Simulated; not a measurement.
**CH₃F₂In: trial inputs and their diagnosis**

3 inputs were typed for CH₃F₂In. Each is run as it stands; the log then has to tell whether the result can be used.

Method: the settings change from run to run; program: unnamed code, Gaussian basis.

1 further run of the same task is left out (for a known fault of the program).

## 1. The relaxed structure

The structure was relaxed beforehand with PBE0-D4 in a triple-zeta def2 set. In takes a core potential in def2 sets; no spin-orbit term is included.

7 atoms, charge 0, spin multiplicity 1.

Atoms are counted from 1 here; the program's logs count them from 0.

Bond lengths: C1–In2 2.117 Å, C1–H5 1.088 Å, C1–H6 1.089 Å, C1–H7 1.089 Å, In2–F3 1.943 Å, In2–F4 1.943 Å. Angles: In2–C1–H5 109.2°, In2–C1–H6 108.9°, In2–C1–H7 108.7°, H5–C1–H6 110.5°, H5–C1–H7 110.1°, H6–C1–H7 109.4°, C1–In2–F3 126.8°, C1–In2–F4 126.7°, F3–In2–F4 106.5°.

Coordinates:

```csv
atom,x (Å),y (Å),z (Å)
C1,-0.4084,0.9533,-0.3282
In2,0.3815,-0.9033,0.3111
F3,1.9331,-1.1793,1.4475
F4,-0.3031,-2.6686,-0.1248
H5,-1.3763,0.7886,-0.7970
H6,-0.5093,1.6102,0.5343
H7,0.2825,1.3991,-1.0429
```

## 2. Try 1

The input, in.yaml:

```yaml
crystal:
  periodic: [false, false, false]
  atoms:
    - {symbol: C, position_ang: [-0.408385, 0.953294, -0.328210]}
    - {symbol: In, position_ang: [1.933075, -1.179293, 1.447470]}
    - {symbol: F, position_ang: [1.933075, -1.179293, 1.447470]}
    - {symbol: F, position_ang: [-0.303135, -2.668562, -0.124770]}
    - {symbol: H, position_ang: [-1.376271, 0.788593, -0.797049]}
    - {symbol: H, position_ang: [-0.509304, 1.610158, 0.534346]}
    - {symbol: H, position_ang: [0.282510, 1.399115, -1.042899]}
basis:
  gaussian: {orbitals: def2-mTZVP}
magnetization: {spin_polarized: true, initial_magnetization: 2}
hamiltonian: {xc: {name: SVWN5}}
```

The run is started by

```console
dft run in.yaml --threads 4 --pin off --events-out ev --progress --plain --max-ram 10444MiB
```

The log of the run:

```text
Error: two nuclei lie on one point
```

It took 0.05 s on 4 threads of Arm Neoverse V1, shared host.

Diagnosis: The program refused the input. One atom was put on top of another. The shortest distance is 0.00 Å (In2–F3), against 1.09 Å in the relaxed molecule. It also asks for charge 0 and multiplicity 3, another species or state than the molecule above. To mend it, restore the atom's position, and set charge and spin to those of the species named.

## 3. Try 2

The input, in.yaml:

```yaml
crystal:
  periodic: [false, false, false]
  atoms:
    - {symbol: C, position_ang: [-0.408385, 0.953294, -0.328210]}
    - {symbol: In, position_ang: [0.381511, -0.903314, 0.311110]}
    - {symbol: F, position_ang: [1.933075, -1.179293, 1.447470]}
    - {symbol: F, position_ang: [-0.303135, -2.668562, -0.124770]}
    - {symbol: H, position_ang: [-1.376271, 0.788593, -0.797049]}
    - {symbol: H, position_ang: [-0.509304, 1.610158, 0.534346]}
    - {symbol: H, position_ang: [0.282510, 1.399115, -1.042899]}
basis:
  gaussian: {orbitals: def2-TZVPP}
hamiltonian: {xc: {name: HF}}
correlation: {method: mp2, frozen_orbitals: {C: 9}}
output: {forces: true}
```

Same command.

The log of the run:

```text
Functional definition: HF
  name "HF"
  cite "Fock, Z. Phys. 61, 126 (1930) doi:10.1007/BF01340294"
  parent pbe
  exchange = exact_x
  correlation = 0
Error: "frozen_orbitals" has no count for In
```

It took 0.05 s on 4 threads of Arm Neoverse V1, shared host.

Diagnosis: Refused before any calculation. Frozen orbitals are typed for one element alone, and the program wants a count for each. Fix: leave frozen_orbitals out, or give every element a count that its core really has.

## 4. Try 3

The input, in.yaml:

```yaml
crystal:
  periodic: [false, false, false]
  atoms:
    - {symbol: C, position_ang: [-0.898447, 2.097246, -0.722062]}
    - {symbol: In, position_ang: [0.839324, -1.987290, 0.684443]}
    - {symbol: F, position_ang: [4.252765, -2.594445, 3.184435]}
    - {symbol: F, position_ang: [-0.666898, -5.870836, -0.274493]}
    - {symbol: H, position_ang: [-3.027796, 1.734904, -1.753507]}
    - {symbol: H, position_ang: [-1.120469, 3.542347, 1.175562]}
    - {symbol: H, position_ang: [0.621521, 3.078052, -2.294377]}
basis:
  gaussian: {orbitals: def2-TZVPD}
hamiltonian: {xc: {name: r2SCAN0}}
accuracy: high
scf: {lower_state_search: light}
```

Launched as before.

The log of the run:

```text
Functional definition: r2SCAN0
  name "r2SCAN0"
  cite "Bursch, Neugebauer, Ehlert & Grimme, J. Chem. Phys. 156, 134105 (2022) doi:10.1063/5.0086040"
  cite "Furness, Kaplan, Ning, Perdew & Sun, J. Phys. Chem. Lett. 11, 8208 (2020) doi:10.1021/acs.jpclett.0c02405"
  cite "Furness, Kaplan, Ning, Perdew & Sun, J. Phys. Chem. Lett. 11, 9248 (2020) doi:10.1021/acs.jpclett.0c03077"
  parent r2scan
  parameter a = 0.25
  parameter k0 = 0.174
  parameter k1 = 0.065
  parameter a1 = 4.9479
  exchange = (1 - a)*r2scan_x(k0 = k0, k1 = k1, a1 = a1) + a*exact_x
  correlation = r2scan_c
3241 factors; integrals over basis functions are off by at most 1.1e-7 eV
mean field evaluation 1: about -11655.7944 eV, gradient 7.4e1 eV
mean field evaluation 2: about -10838.4741 eV, gradient 2.6e2 eV
mean field evaluation 4: about -11375.7867 eV, gradient 2.1e2 eV
mean field evaluation 8: about -11657.1692 eV, gradient 5.1e1 eV
mean field evaluation 16: about -11670.0444 eV, gradient 2.3e-2 eV
mean field evaluation 32: about -11670.0748 eV, gradient 5.6e-5 eV
mean field evaluation 64: about -11670.0739 eV, gradient 2.7e-2 eV
mean field evaluation 96: about -11670.0738 eV, gradient 4.0e-2 eV
mean field evaluation 128: about -11670.0721 eV, gradient 1.0e-3 eV
mean field evaluation 160: about -11669.6244 eV, gradient 1.1e1 eV
Error: SIGTERM received: run cancelled behind 187 evaluations of the mean field
```

Run time: 91 s. Hardware: 4 threads of Arm Neoverse V1, shared host.

Diagnosis: Time ran out. The geometry is stretched to more than twice its size. The shortest distance is 2.39 Å (C1–H5), against 1.09 Å in the relaxed molecule. To mend it, use the relaxed coordinates.

## 5. How the tries ended

```csv
try,level,ended,cause,time
1,SVWN5/def2-mTZVP,refused,one atom was put on top of another,0.05 s
2,MP2/def2-TZVPP,refused,"frozen orbitals are typed for one element alone, and the program wants a count for each",0.05 s
3,r2SCAN0/def2-TZVPD,timeout,the geometry is stretched to more than twice its size,91 s
```

In words: 2 refused, 1 timeout. A refusal costs next to no computing time.
